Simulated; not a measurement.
**RuW: convergence with k mesh**

The system is RuW.

```
W Ru
1.0
     2.76681    0.00000    0.00000
    -1.38340    2.39613    0.00000
     0.00000    0.00000    4.46224
W Ru
1 1
Direct
  0.66667 0.33333 0.00000
  0.00000 0.00000 0.50000
```

The cell comes from a database or a generator and needn't be the stable form of this composition.

```yaml
Program: an electronic-structure code
Task: convergence study
Functional: PBEsol
Potentials_or_basis: built-in PAW
Cutoff: "420 eV (not typed: the program's choice for these potentials)"
k_mesh: 3 × 3 × 2
Occupations: gaussian, width 0.05 eV
Spin: spin-orbit coupling, no magnetisation
```

These are the settings of the first run; the series varies k mesh, with any setting tied to it.

Hardware: 2 threads of Arm Neoverse V1, with other jobs on the host.

| k mesh | energy less the tightest run, at zero smearing (meV/atom) | pressure (GPa) | SCF cycles | CPU time (s) | peak memory (GiB) |
| --- | --- | --- | --- | --- | --- |
| 3 × 3 × 2 | 415.33 | 3.77 | 11 | 3 | 0.37 |
| 4 × 4 × 3 | 18.28 | -3.81 | 13 | 4 | 0.37 |
| 5 × 5 × 3 | -77.85 | -7.66 | 9 | 4 | 0.38 |
| 6 × 6 × 4 | 29.13 | -4.25 | 9 | 6.9 | 0.41 |
| 8 × 8 × 5 | -14.26 | -5.87 | 9 | 9.4 | 0.44 |
| 10 × 10 × 6 | 14.88 | -5.07 | 10 | 18 | 0.47 |
| 12 × 12 × 7 | 2.25 | -5.37 | 9 | 25 | 0.5 |
| 15 × 15 × 8 | -0.43 | -5.47 | 9 | 40 | 0.59 |
| 18 × 18 × 10 | 0.00 | -5.50 | 9 | 63 | 0.72 |

Against the tightest run, the energy stays within 1 meV/atom from 15 × 15 × 8 on; the pressure stays within 0.1 GPa from 15 × 15 × 8 on. Meshes of other sizes hit other points, so gaps and Fermi surfaces needn't settle smoothly. The tightest run that finished is the yardstick and may itself not be fully converged.

Caveat, for the tightest run too: the PAW data sets come from PBE, with cores solved anew for the run's functional, which leaves a small shift of forces and pressure.
